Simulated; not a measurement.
# CsMgF3: a test of stability by relaxation, part 3 of 4

This session takes CsMgF3 and sets out to break the symmetry and see whether a relaxation comes back and disturb the structure and relax it again.

DFT PBEsol, scalar-relativistic, plane waves, PAW.

**11. Relaxation of the disturbed structure**

input.yaml, as its differences from that of step 10:

```diff
@@ -23 +23,6 @@
   eigenvalues: true
+relax:
+  adjacent_minimum: "off"
+  f_tol: 0.01
+  max_steps: 80
+  cell: { stress_tol: 0.1 }
```

The run is started by

```console
$ dft run input.yaml --threads 1 --pin off --max-ram 2560MiB --backend cpu --events-out ev --progress --plain --runs-dir out
```

The log of the run:

```text
Warning: RAYON_NUM_THREADS=1 ignored (pool sized by the plan → 1); use --threads N
Engine: dft, aarch64-unknown-linux-gnu
Pseudopotentials: kind: paw
Pseudopotential: Cs, paw, valence charge 9, recommended cutoff 420 eV (normal), Cs.paw
Pseudopotential: Mg, paw, valence charge 10, recommended cutoff 420 eV (normal), Mg.paw
Pseudopotential: F, paw, valence charge 7, recommended cutoff 420 eV (normal), F.paw
Functional definition: PBEsol
  exchange = pbesol_x
  correlation = pbesol_c
Crystal: 5 atoms, lattice volume = 71.409 Å³
Basis set: ecut = 420 eV, 1363 PW (Γ), exchange–correlation on 60×60×60 points (8 copies of the dense FFT grid, shifted against one another)
Bands: 25, of which v1, the nominal top of the filled ones, is band 20 counted from 1 (19 counted from 0)
Symmetry: 1 space group operations
Space group: P1 (ITA 1), of the structure as read, at distance tolerance 4.1e-5 Å
k-points: 112 of 216 (time reversal used)
Non-local potential: Cs, projectors of the file, l = 0: 3, l = 1: 2, l = 2: 2, l = 3: 2
Non-local potential: Mg, projectors of the file, l = 0: 3, l = 1: 2, l = 2: 1
Non-local potential: F, projectors of the file, l = 0: 2, l = 1: 2, l = 2: 1
PAW form: soft (Blöchl's): semilocal exchange-correlation on the pseudo side does not see the compensation charge
PAW frozen core: Cs, regenerated for the run's functional, and the local potential with it (the file was generated under x = pbe(κ = 0.804, μ = 0.2195149727645171), c = pbe(β = 0.06672455060314922))
PAW frozen core: Mg, regenerated for the run's functional, and the local potential with it (the file was generated under x = pbe(κ = 0.804, μ = 0.2195149727645171), c = pbe(β = 0.06672455060314922))
PAW frozen core: F, regenerated for the run's functional, and the local potential with it (the file was generated under x = pbe(κ = 0.804, μ = 0.2195149727645171), c = pbe(β = 0.06672455060314922))
PAW one-centre angular grid: Cs, 194 points (default); XC on 64 Gauss nodes
PAW one-centre angular grid: Mg, 110 points (default); XC on 64 Gauss nodes
PAW one-centre angular grid: F, 110 points (default); XC on 64 Gauss nodes
Initial density: superposition of atomic densities (neutral atoms: chi_scale 0, normalization atom), corrected by the library's trained network
Initial wavefunctions: pseudopotential atomic-orbital guess
Functional: x = pbesol(κ = 0.804, μ = 0.12345679012345678), c = pbesol(β = 0.046)
SCF iter   1: F=—  HF=-9906.098232 eV  |F-HF|=—  |Δ(HF+E_count)|=         —  Δρ=1.36e-2  dr2=8.48e-2  ethr=1.77e-3  ⟨swp⟩=6.5  Hψ=14398  notcnv=0
preconditioner: auto → Resta (q_TF=auto, 2.477 Å⁻¹)  ε∞=3.2  [insulator: Δε(μ)=6.818 eV  Ē_g=16.647 eV  σ=0.050 eV  W_gap=1.00  n_scr=18 (ndim 8)  ℏωp=24.9 eV  f_vac=0.004  D(μ)=0.00/eV (n_scr^D=0)  ε∞_Penn≈3.2]
SCF iter   2: F=—  HF=-9906.073214 eV  |F-HF|=—  |Δ(HF+E_count)|=   2.50e-2  Δρ=2.55e-3  dr2=1.67e-3  ethr=2.12e-4  ⟨swp⟩=2.0  Hψ=5806  notcnv=0  defer=112
SCF iter   3: F=—  HF=-9906.073090 eV  |F-HF|=—  |Δ(HF+E_count)|=   1.23e-4  Δρ=9.23e-4  dr2=4.45e-4  ethr=4.18e-6  ⟨swp⟩=2.0  Hψ=4343  notcnv=0  defer=112
SCF iter   4: F=—  HF=-9906.073232 eV  |F-HF|=—  |Δ(HF+E_count)|=   1.42e-4  Δρ=2.74e-4  dr2=3.71e-5  ethr=1.11e-6  ⟨swp⟩=2.1  Hψ=4824  notcnv=0  defer=112
SCF iter   5: F=—  HF=-9906.073464 eV  |F-HF|=—  |Δ(HF+E_count)|=   2.32e-4  Δρ=1.19e-4  dr2=6.45e-6  ethr=9.28e-8  ⟨swp⟩=2.0  Hψ=4500  notcnv=0  defer=112
SCF iter   6: F=—  HF=-9906.073464 eV  |F-HF|=—  |Δ(HF+E_count)|=   1.95e-7  Δρ=2.36e-5  dr2=3.65e-7  ethr=1.61e-8  ⟨swp⟩=2.0  Hψ=4269  notcnv=0  defer=112
SCF iter   7: F=-9906.073464 eV  HF=-9906.073464 eV  |F-HF|=3.89e-9  |Δ(HF+E_count)|=   4.36e-7  Δρ=4.03e-6  dr2=1.10e-8  ethr=2.50e-10  ⟨swp⟩=8.7  Hψ=12715  notcnv=0
SCF 1 converged in 7 iterations: F = -9906.073464 eV  dr2 = 1.10e-8
relax step   1: F+E_penalty+E_count = -9906.07346406 eV  Δ(F+E_penalty+E_count) = +0.000e0 eV  max|allowed force component| = 3.493e0 eV/Å  Δτ_max = 0.0000 Å  P = +9.067 GPa  Ω = 71.409 Å³  (7 SCF iters, dr2 threshold 1.00e-7 eV, accepted)
Crystal: 5 atoms, lattice volume = 73.538 Å³
Basis set: ecut = 420 eV, 1395 PW (Γ), exchange–correlation on 60×60×60 points (8 copies of the dense FFT grid, shifted against one another)
Initial density: handed on by an earlier stage of this run
Initial wavefunctions: those handed on with the density
iter 1 solved again at ethr=2.95e-4 eV; its pass at ethr=3.10e-3 eV (dr2=1.18e-1 eV) is discarded
SCF iter   1: F=—  HF=-9906.461731 eV  |F-HF|=—  |Δ(HF+E_count)|=         —  Δρ=1.36e-2  dr2=1.18e-1  ethr=2.95e-4  ⟨swp⟩=1.0  Hψ=15854  notcnv=0
preconditioner: auto → Resta (q_TF=auto, 2.465 Å⁻¹)  ε∞=3.2  [insulator: Δε(μ)=6.946 eV  Ē_g=16.668 eV  σ=0.050 eV  W_gap=1.00  n_scr=18 (ndim 8)  ℏωp=24.5 eV  f_vac=0.002  D(μ)=0.00/eV (n_scr^D=0)  ε∞_Penn≈3.2]
SCF iter   2: F=—  HF=-9906.429512 eV  |F-HF|=—  |Δ(HF+E_count)|=   3.22e-2  Δρ=6.80e-3  dr2=2.98e-2  ethr=2.95e-4  ⟨swp⟩=2.3  Hψ=4118  notcnv=0
SCF iter   3: F=—  HF=-9906.420310 eV  |F-HF|=—  |Δ(HF+E_count)|=   9.20e-3  Δρ=9.34e-4  dr2=4.77e-4  ethr=7.45e-5  ⟨swp⟩=2.1  Hψ=4738  notcnv=0
SCF iter   4: F=—  HF=-9906.420400 eV  |F-HF|=—  |Δ(HF+E_count)|=   8.97e-5  Δρ=7.52e-4  dr2=2.37e-4  ethr=1.19e-6  ⟨swp⟩=2.0  Hψ=4896  notcnv=0
SCF iter   5: F=—  HF=-9906.420345 eV  |F-HF|=—  |Δ(HF+E_count)|=   5.49e-5  Δρ=1.31e-4  dr2=7.43e-6  ethr=5.92e-7  ⟨swp⟩=2.0  Hψ=4524  notcnv=0
SCF iter   6: F=—  HF=-9906.420348 eV  |F-HF|=—  |Δ(HF+E_count)|=   2.83e-6  Δρ=3.18e-5  dr2=5.90e-7  ethr=1.86e-8  ⟨swp⟩=2.1  Hψ=4196  notcnv=0
SCF iter   7: F=-9906.420348 eV  HF=-9906.420348 eV  |F-HF|=1.56e-7  |Δ(HF+E_count)|=   2.86e-7  Δρ=2.31e-5  dr2=2.21e-7  ethr=1.25e-9  ⟨swp⟩=5.5  Hψ=11844  notcnv=0
SCF 2 converged in 7 iterations: F = -9906.420348 eV  dr2 = 2.21e-7
relax step   2: F+E_penalty+E_count = -9906.42034769 eV  Δ(F+E_penalty+E_count) = -3.469e-1 eV  max|allowed force component| = 2.304e0 eV/Å  Δτ_max = 0.1992 Å  P = +4.062 GPa  Ω = 73.538 Å³  energy of the carried Pulay correction = -7.009e-3 eV  (7 SCF iters, dr2 threshold 5.00e-7 eV, accepted)
Crystal: 5 atoms, lattice volume = 72.193 Å³
Basis set: ecut = 420 eV, 1365 PW (Γ), exchange–correlation on 60×60×60 points (8 copies of the dense FFT grid, shifted against one another)
iter 1 solved again at ethr=9.17e-4 eV; its pass at ethr=3.10e-3 eV (dr2=3.67e-1 eV) is discarded
SCF iter   1: F=—  HF=-9906.914313 eV  |F-HF|=—  |Δ(HF+E_count)|=         —  Δρ=3.03e-2  dr2=3.68e-1  ethr=9.17e-4  ⟨swp⟩=1.0  Hψ=16050  notcnv=0
preconditioner: auto → Resta (q_TF=auto, 2.473 Å⁻¹)  ε∞=3.2  [insulator: Δε(μ)=6.790 eV  Ē_g=16.677 eV  σ=0.050 eV  W_gap=1.00  n_scr=18 (ndim 8)  ℏωp=24.7 eV  f_vac=0.001  D(μ)=0.00/eV (n_scr^D=0)  ε∞_Penn≈3.2]
SCF iter   2: F=—  HF=-9906.830782 eV  |F-HF|=—  |Δ(HF+E_count)|=   8.35e-2  Δρ=1.51e-2  dr2=9.85e-2  ethr=9.17e-4  ⟨swp⟩=2.2  Hψ=5237  notcnv=0
SCF iter   3: F=—  HF=-9906.810055 eV  |F-HF|=—  |Δ(HF+E_count)|=   2.07e-2  Δρ=6.73e-3  dr2=1.94e-2  ethr=2.46e-4  ⟨swp⟩=2.8  Hψ=6064  notcnv=0  defer=60
SCF iter   4: F=—  HF=-9906.805190 eV  |F-HF|=—  |Δ(HF+E_count)|=   4.86e-3  Δρ=1.08e-3  dr2=3.20e-4  ethr=4.84e-5  ⟨swp⟩=2.0  Hψ=5144  notcnv=0  defer=100
SCF iter   5: F=—  HF=-9906.805481 eV  |F-HF|=—  |Δ(HF+E_count)|=   2.91e-4  Δρ=4.02e-4  dr2=6.41e-5  ethr=8.01e-7  ⟨swp⟩=2.0  Hψ=4802  notcnv=0  defer=100
SCF iter   6: F=—  HF=-9906.805470 eV  |F-HF|=—  |Δ(HF+E_count)|=   1.07e-5  Δρ=1.07e-4  dr2=4.53e-6  ethr=1.60e-7  ⟨swp⟩=2.0  Hψ=4457  notcnv=0  defer=100
SCF iter   7: F=-9906.805472 eV  HF=-9906.805472 eV  |F-HF|=2.20e-7  |Δ(HF+E_count)|=   1.55e-6  Δρ=1.96e-5  dr2=2.29e-7  ethr=1.25e-9  ⟨swp⟩=8.9  Hψ=13349  notcnv=0
SCF 3 converged in 7 iterations: F = -9906.805472 eV  dr2 = 2.29e-7
relax step   3: F+E_penalty+E_count = -9906.80547202 eV  Δ(F+E_penalty+E_count) = -3.851e-1 eV  max|allowed force component| = 7.509e-2 eV/Å  Δτ_max = 0.2000 Å  P = +0.745 GPa  Ω = 72.193 Å³  energy of the carried Pulay correction = -2.606e-3 eV  (7 SCF iters, dr2 threshold 5.00e-7 eV, accepted)
Crystal: 5 atoms, lattice volume = 73.333 Å³
Basis set: ecut = 420 eV, 1373 PW (Γ), exchange–correlation on 60×60×60 points (8 copies of the dense FFT grid, shifted against one another)
iter 1 solved again at ethr=4.86e-6 eV; its pass at ethr=3.10e-3 eV (dr2=1.94e-3 eV) is discarded
SCF iter   1: F=—  HF=-9906.805202 eV  |F-HF|=—  |Δ(HF+E_count)|=         —  Δρ=1.99e-3  dr2=1.94e-3  ethr=4.86e-6  ⟨swp⟩=2.0  Hψ=15255  notcnv=0
preconditioner: auto → Resta (q_TF=auto, 2.466 Å⁻¹)  ε∞=3.2  [insulator: Δε(μ)=6.868 eV  Ē_g=16.680 eV  σ=0.050 eV  W_gap=1.00  n_scr=18 (ndim 8)  ℏωp=24.5 eV  f_vac=0.002  D(μ)=0.00/eV (n_scr^D=0)  ε∞_Penn≈3.2]
SCF iter   2: F=—  HF=-9906.804687 eV  |F-HF|=—  |Δ(HF+E_count)|=   5.15e-4  Δρ=1.10e-3  dr2=5.33e-4  ethr=4.84e-6  ⟨swp⟩=2.4  Hψ=4977  notcnv=0
SCF iter   3: F=—  HF=-9906.804552 eV  |F-HF|=—  |Δ(HF+E_count)|=   1.34e-4  Δρ=4.49e-4  dr2=1.07e-4  ethr=1.33e-6  ⟨swp⟩=2.1  Hψ=4795  notcnv=0
SCF iter   4: F=—  HF=-9906.804560 eV  |F-HF|=—  |Δ(HF+E_count)|=   7.28e-6  Δρ=8.17e-5  dr2=4.14e-6  ethr=2.68e-7  ⟨swp⟩=2.3  Hψ=4237  notcnv=0
SCF iter   5: F=-9906.804560 eV  HF=-9906.804560 eV  |F-HF|=2.75e-8  |Δ(HF+E_count)|=   6.34e-7  Δρ=2.16e-5  dr2=2.79e-7  ethr=1.25e-9  ⟨swp⟩=4.1  Hψ=13301  notcnv=0
SCF 4 converged in 5 iterations: F = -9906.804560 eV  dr2 = 2.79e-7
relax step   4: F+E_penalty+E_count = -9906.80456029 eV  Δ(F+E_penalty+E_count) = +9.117e-4 eV  max|allowed force component| = 1.685e-3 eV/Å  Δτ_max = 0.0125 Å  P = -0.512 GPa  Ω = 73.333 Å³  energy of the carried Pulay correction = -6.342e-3 eV  (5 SCF iters, dr2 threshold 5.00e-7 eV, accepted)
Crystal: 5 atoms, lattice volume = 72.844 Å³
iter 1 solved again at ethr=3.94e-7 eV; its pass at ethr=3.10e-3 eV (dr2=1.58e-4 eV) is discarded
SCF iter   1: F=—  HF=-9906.806981 eV  |F-HF|=—  |Δ(HF+E_count)|=         —  Δρ=4.54e-4  dr2=1.72e-4  ethr=3.94e-7  ⟨swp⟩=2.6  Hψ=14351  notcnv=0
preconditioner: auto → Resta (q_TF=auto, 2.469 Å⁻¹)  ε∞=3.2  [insulator: Δε(μ)=6.882 eV  Ē_g=16.703 eV  σ=0.050 eV  W_gap=1.00  n_scr=18 (ndim 8)  ℏωp=24.6 eV  f_vac=0.001  D(μ)=0.00/eV (n_scr^D=0)  ε∞_Penn≈3.2]
SCF iter   2: F=—  HF=-9906.806966 eV  |F-HF|=—  |Δ(HF+E_count)|=   1.55e-5  Δρ=2.81e-4  dr2=3.56e-5  ethr=3.94e-7  ⟨swp⟩=2.0  Hψ=4928  notcnv=0
SCF iter   3: F=—  HF=-9906.806954 eV  |F-HF|=—  |Δ(HF+E_count)|=   1.16e-5  Δρ=9.74e-5  dr2=8.74e-6  ethr=8.89e-8  ⟨swp⟩=2.7  Hψ=5040  notcnv=0
SCF iter   4: F=-9906.806951 eV  HF=-9906.806951 eV  |F-HF|=5.57e-9  |Δ(HF+E_count)|=   2.77e-6  Δρ=2.16e-5  dr2=3.21e-7  ethr=1.25e-9  ⟨swp⟩=3.2  Hψ=11655  notcnv=0
SCF 5 converged in 4 iterations: F = -9906.806951 eV  dr2 = 3.21e-7
relax step   5: F+E_penalty+E_count = -9906.80695142 eV  Δ(F+E_penalty+E_count) = -2.391e-3 eV  max|allowed force component| = 6.972e-4 eV/Å  Δτ_max = 0.0004 Å  P = +0.011 GPa  Ω = 72.844 Å³  energy of the carried Pulay correction = -4.747e-3 eV  (4 SCF iters, dr2 threshold 5.00e-7 eV, accepted)
Initial wavefunctions: pseudopotential atomic-orbital guess (no wavefunctions were taken with the density)
iter 1 solved again at ethr=2.16e-7 eV; its pass at ethr=3.10e-3 eV (dr2=8.65e-5 eV) is discarded
SCF iter   1: F=—  HF=-9906.813043 eV  |F-HF|=—  |Δ(HF+E_count)|=         —  Δρ=2.68e-4  dr2=7.73e-6  ethr=2.16e-7  ⟨swp⟩=3.0  Hψ=20374  notcnv=0
preconditioner: auto → Resta (q_TF=auto, 2.469 Å⁻¹)  ε∞=3.2  [insulator: Δε(μ)=6.892 eV  Ē_g=16.709 eV  σ=0.050 eV  W_gap=1.00  n_scr=18 (ndim 8)  ℏωp=24.6 eV  f_vac=0.001  D(μ)=0.00/eV (n_scr^D=0)  ε∞_Penn≈3.2]
SCF iter   2: F=—  HF=-9906.813111 eV  |F-HF|=—  |Δ(HF+E_count)|=   6.76e-5  Δρ=1.20e-4  dr2=1.60e-6  ethr=1.93e-8  ⟨swp⟩=2.0  Hψ=5040  notcnv=0
SCF iter   3: F=—  HF=-9906.813115 eV  |F-HF|=—  |Δ(HF+E_count)|=   4.60e-6  Δρ=3.93e-5  dr2=1.63e-7  ethr=3.99e-9  ⟨swp⟩=2.1  Hψ=3814  notcnv=0
SCF iter   4: F=—  HF=-9906.813116 eV  |F-HF|=—  |Δ(HF+E_count)|=   5.27e-7  Δρ=2.69e-6  dr2=5.18e-9  ethr=4.07e-10  ⟨swp⟩=2.0  Hψ=4592  notcnv=0
SCF iter   5: F=—  HF=-9906.813116 eV  |F-HF|=—  |Δ(HF+E_count)|=   1.61e-9  Δρ=2.07e-6  dr2=1.74e-9  ethr=1.29e-11  ⟨swp⟩=2.0  Hψ=5035  notcnv=0
SCF iter   6: F=-9906.813116 eV  HF=-9906.813116 eV  |F-HF|=1.27e-10  |Δ(HF+E_count)|=  6.37e-10  Δρ=6.60e-7  dr2=1.66e-10  ethr=1.00e-12  ⟨swp⟩=3.0  Hψ=11782  notcnv=0
SCF 6 converged in 6 iterations: F = -9906.813116 eV  dr2 = 1.66e-10
relax step   6: F+E_penalty+E_count = -9906.81311564 eV  Δ(F+E_penalty+E_count) = -6.164e-3 eV  max|allowed force component| = 6.532e-4 eV/Å  Δτ_max = 0.0000 Å  P = +0.181 GPa  Ω = 72.844 Å³  stress off target by 2.88e-1 GPa  SCF on the basis re-selected at this cell (its energy is not comparable with the rows above)  (6 SCF iters)
basis re-selected at this cell: Δ(F+E_penalty+E_count) = -6.164e-3 eV, ΔP = +0.170 GPa vs the last step (what re-selecting the basis moved, of the pressure what is left beyond the Pulay correction that the steps carried, after the strain that the cell walked since its last selection, with what the two solves' SCF thresholds leave and, on support functions, any second-order correction that the steps lacked; it is no measure of the basis error at this ecutwfc). This SCF's stress stands 2.88e-1 GPa from its target on what of the cell is left free (relax.cell.stress_tol is 1.00e-1 GPa) and its largest allowed force component is 6.53e-4 eV/Å (relax.f_tol is 1.00e-2 eV/Å): not within both, so this SCF does not close the relaxation
Crystal: 5 atoms, lattice volume = 73.007 Å³
iter 1 solved again at ethr=4.83e-8 eV; its pass at ethr=3.10e-3 eV (dr2=1.93e-5 eV) is discarded
SCF iter   1: F=—  HF=-9906.812707 eV  |F-HF|=—  |Δ(HF+E_count)|=         —  Δρ=1.83e-4  dr2=2.38e-5  ethr=4.83e-8  ⟨swp⟩=3.2  Hψ=15712  notcnv=0
preconditioner: auto → Resta (q_TF=auto, 2.468 Å⁻¹)  ε∞=3.2  [insulator: Δε(μ)=6.884 eV  Ē_g=16.696 eV  σ=0.050 eV  W_gap=1.00  n_scr=18 (ndim 8)  ℏωp=24.6 eV  f_vac=0.001  D(μ)=0.00/eV (n_scr^D=0)  ε∞_Penn≈3.2]
SCF iter   2: F=—  HF=-9906.812749 eV  |F-HF|=—  |Δ(HF+E_count)|=   4.27e-5  Δρ=1.07e-4  dr2=6.88e-6  ethr=4.83e-8  ⟨swp⟩=2.1  Hψ=4928  notcnv=0
SCF iter   3: F=—  HF=-9906.812748 eV  |F-HF|=—  |Δ(HF+E_count)|=   1.78e-6  Δρ=4.44e-5  dr2=1.23e-6  ethr=1.72e-8  ⟨swp⟩=2.4  Hψ=4993  notcnv=0
SCF iter   4: F=-9906.812747 eV  HF=-9906.812747 eV  |F-HF|=7.93e-9  |Δ(HF+E_count)|=   2.86e-7  Δρ=1.05e-5  dr2=6.62e-8  ethr=5.18e-10  ⟨swp⟩=3.1  Hψ=11017  notcnv=0
SCF 7 converged in 4 iterations: F = -9906.812747 eV  dr2 = 6.62e-8
relax step   7: F+E_penalty+E_count = -9906.81274729 eV  Δ(F+E_penalty+E_count) = +3.683e-4 eV  max|allowed force component| = 4.649e-4 eV/Å  Δτ_max = 0.0002 Å  P = +0.017 GPa  Ω = 73.007 Å³  energy of the carried Pulay correction = -5.380e-4 eV  (4 SCF iters, dr2 threshold 2.07e-7 eV, accepted)
iter 1 solved again at ethr=1.45e-7 eV; its pass at ethr=3.10e-3 eV (dr2=5.79e-5 eV) is discarded
SCF iter   1: F=—  HF=-9906.813285 eV  |F-HF|=—  |Δ(HF+E_count)|=         —  Δρ=5.51e-5  dr2=2.53e-7  ethr=1.45e-7  ⟨swp⟩=3.0  Hψ=20401  notcnv=0
preconditioner: auto → Resta (q_TF=auto, 2.468 Å⁻¹)  ε∞=3.2  [insulator: Δε(μ)=6.881 eV  Ē_g=16.694 eV  σ=0.050 eV  W_gap=1.00  n_scr=18 (ndim 8)  ℏωp=24.6 eV  f_vac=0.001  D(μ)=0.00/eV (n_scr^D=0)  ε∞_Penn≈3.2]
SCF iter   2: F=—  HF=-9906.813341 eV  |F-HF|=—  |Δ(HF+E_count)|=   5.62e-5  Δρ=3.08e-5  dr2=9.80e-8  ethr=6.32e-10  ⟨swp⟩=2.3  Hψ=5105  notcnv=0
SCF iter   3: F=—  HF=-9906.813343 eV  |F-HF|=—  |Δ(HF+E_count)|=   1.82e-6  Δρ=1.52e-5  dr2=2.42e-8  ethr=2.45e-10  ⟨swp⟩=2.0  Hψ=4749  notcnv=0
SCF iter   4: F=—  HF=-9906.813344 eV  |F-HF|=—  |Δ(HF+E_count)|=   7.82e-7  Δρ=2.81e-6  dr2=2.59e-9  ethr=6.04e-11  ⟨swp⟩=2.8  Hψ=4725  notcnv=0
SCF iter   5: F=—  HF=-9906.813344 eV  |F-HF|=—  |Δ(HF+E_count)|=   1.44e-8  Δρ=1.24e-6  dr2=6.21e-10  ethr=6.48e-12  ⟨swp⟩=2.9  Hψ=5588  notcnv=0
SCF iter   6: F=-9906.813344 eV  HF=-9906.813344 eV  |F-HF|=1.82e-11  |Δ(HF+E_count)|=   1.45e-9  Δρ=2.11e-7  dr2=2.59e-11  ethr=1.00e-12  ⟨swp⟩=4.1  Hψ=9659  notcnv=0
SCF 8 converged in 6 iterations: F = -9906.813344 eV  dr2 = 2.59e-11
relax step   8: F+E_penalty+E_count = -9906.81334386 eV  Δ(F+E_penalty+E_count) = -5.966e-4 eV  max|allowed force component| = 4.494e-4 eV/Å  Δτ_max = 0.0000 Å  P = +0.024 GPa  Ω = 73.007 Å³  stress off target by 4.17e-2 GPa  SCF on the basis re-selected at this cell (its energy is not comparable with the rows above)  (6 SCF iters)
basis re-selected at this cell: Δ(F+E_penalty+E_count) = -5.966e-4 eV, ΔP = +0.007 GPa vs the last step (what re-selecting the basis moved, of the pressure what is left beyond the Pulay correction that the steps carried, after the strain that the cell walked since its last selection, with what the two solves' SCF thresholds leave and, on support functions, any second-order correction that the steps lacked; it is no measure of the basis error at this ecutwfc). This SCF's stress stands 4.17e-2 GPa from its target on what of the cell is left free (relax.cell.stress_tol is 1.00e-1 GPa) and its largest allowed force component is 4.49e-4 eV/Å (relax.f_tol is 1.00e-2 eV/Å): within both
SCF converged after 6 iterations
Free energy (F): -9906.813344 eV
Harris-Foulkes:  -9906.813344 eV  (|F-HF|=1.82e-11)
Internal energy: -9906.813344 eV  (E = F + TS)
E sigma→0 (E₀):  -9906.813344 eV
Fermi energy:    7.307835 eV
--- Per-component energies (eV) ---
  E_band       = -413.997963
  E_kinetic    = 842.340202
  E_local      = -3544.667276  (includes V_loc(G=0)·N_el)
  E_nonlocal   = 348.152105
  E_hartree    = 1329.618324
  E_xc         = -440.913589
  E_vxc        = -472.434949  (∫ρ·V_xc dr)
  E_paw        = -5846.090801  (= ΣΔE_a)
  E_vpaw       = -246.630784  (= ΣTr[D̂ρ^β])
  E_aug_tail   = 0.006145  (compensation charges beyond the density's cutoff)
  E_ewald      = -2595.588805
  E_core_change = 0.330350  (= ΣΔE_core)
  E_smearing   = -0.000000  (= −TS)
  E_closure    = 0.000000  (closes the sum)
  Σ components = -9906.813344   (vs F -9906.813344, Δ=0.00e0)
--- Forces (eV/Å), atoms counted from 1 ---
  atom   1  Cs    -0.00004871     0.00002488    -0.00001487
  atom   2  Mg     0.00044939     0.00019630     0.00011730
  atom   3  F     -0.00027928    -0.00022869    -0.00006794
  atom   4  F     -0.00004740     0.00019888    -0.00010387
  atom   5  F     -0.00007408    -0.00019148     0.00006936
  max |Σ_I F_I| component: 1.03e-7 eV/Å
--- Stress (GPa, compression-positive) ---
        0.038141       0.005490       0.009098
        0.005490       0.022776      -0.005299
        0.009098      -0.005299       0.010751
  P = ⅓ Tr σ = 0.0239 GPa (0.239 kbar)
--- Band table (eV; the first three rows and the last of 112) ---
  k-point 0: bands = ["-67.4736", "-34.4206", "-34.4206", "-34.4205", "-16.2230", "-15.5391", "-15.5378", "-12.6816", "-0.4100", "-0.4090", "-0.4077", "2.0875", "2.0893", "2.0907", "3.0422", "3.0427", "3.0434", "3.8657", "3.8666", "3.8672", "10.7484", "12.3477", "12.3501", "15.2355", "15.2382"]
  k-point 1: bands = ["-67.4736", "-34.4214", "-34.4206", "-34.4205", "-16.1694", "-15.5664", "-15.5375", "-12.7094", "-0.3395", "-0.2998", "-0.2985", "2.0053", "2.0128", "2.0142", "2.9781", "3.0047", "3.0052", "3.5362", "3.7722", "3.7729", "11.2512", "12.6128", "12.8641", "15.3556", "15.3585"]
  k-point 2: bands = ["-67.4736", "-34.4231", "-34.4205", "-34.4204", "-16.0323", "-15.6531", "-15.5345", "-12.7648", "-0.1740", "-0.0280", "-0.0267", "1.7524", "1.7532", "1.8560", "2.8573", "2.9138", "3.0226", "3.0232", "3.5561", "3.5568", "12.3544", "13.1921", "13.8882", "15.5716", "15.5750"]
  k-point 111: bands = ["-67.4735", "-34.4237", "-34.4236", "-34.4236", "-15.6708", "-15.6694", "-15.6682", "-12.7507", "-1.0980", "-1.0971", "-1.0965", "0.0873", "2.6209", "2.6222", "3.5875", "3.5877", "3.5878", "3.7366", "3.7379", "3.7394", "12.7259", "12.7262", "12.7273", "16.4089", "18.2805"]
--- Relaxed structure (6 steps of the walk, 6 accepted, 2 SCFs on fresh bases) ---
  F+E_penalty+E_count = -9906.81334386 eV   max|allowed force component| = 4.494e-4 eV/Å   (the final SCF, on the basis selected at the relaxed cell)
  cell:  # Å, volume = 73.0066 Å³
    - [4.17844799725941, -0.00022701978409315834, -0.0003785170686144909]
    - [-0.00022385668858197609, 4.179544965501746, 0.00021927350784856428]
    - [-0.0003690545442236737, 0.00021631983774983432, 4.180404815619757]
  atoms:
    - { symbol: Cs, position: [4.4064475834353444e-7, 4.479074640669378e-7, 1.2235027904861844e-6] }
    - { symbol: Mg, position: [0.4999828080640584, 0.4999906633907419, 0.499994739419702] }
    - { symbol: F, position: [9.580782651882823e-6, 0.5000099047152644, 0.5000022755840416] }
    - { symbol: F, position: [0.5000026131036496, -8.191309029249642e-6, 0.5000049044153392] }
    - { symbol: F, position: [0.5000045573048817, 0.5000071752955588, -3.1429218733236276e-6] }
```

It took 3.2 min on 1 thread of Arm Neoverse V1, shared host; peak memory 0.49 GiB.

Relaxation path:

| step | energy from step 1 (eV/cell) | largest force component (eV/Å) | pressure (GPa) | volume (Å³) |
| --- | --- | --- | --- | --- |
| 1 | 0.0000 | 3.4934 | 9.07 | 71.41 |
| 2 | -0.3469 | 2.3038 | 4.06 | 73.54 |
| 3 | -0.7320 | 0.0751 | 0.75 | 72.19 |
| 4 | -0.7311 | 0.0017 | -0.51 | 73.33 |
| 5 | -0.7335 | 0.0007 | 0.01 | 72.84 |
| 6 | -0.7397 | 0.0007 | 0.18 | 72.84 |
| 7 | -0.7393 | 0.0005 | 0.02 | 73.01 |
| 8 | -0.7399 | 0.0004 | 0.02 | 73.01 |

Step 1 is the start. Steps 6, 8 each repeat the geometry before them on a plane-wave basis chosen anew, so the energy can jump there without any move.

|  | before | after | change |
| --- | --- | --- | --- |
| a (Å) | 4.118 | 4.178 | +1.5 % |
| b (Å) | 4.148 | 4.180 | +0.8 % |
| c (Å) | 4.181 | 4.180 | 0.0 % |
| α (°) | 89.37 | 89.99 | +0.7 % |
| β (°) | 90.90 | 90.01 | -1.0 % |
| γ (°) | 90.54 | 90.01 | -0.6 % |
| volume (Å³/atom) | 14.28 | 14.60 | +2.2 % |
| shortest distance (Å) | 1.709 | 2.089 | +22.2 % |
| space group (0.01 Å) | P1 | Pm-3m | changed |

(Part 3 of 4 ends here.)
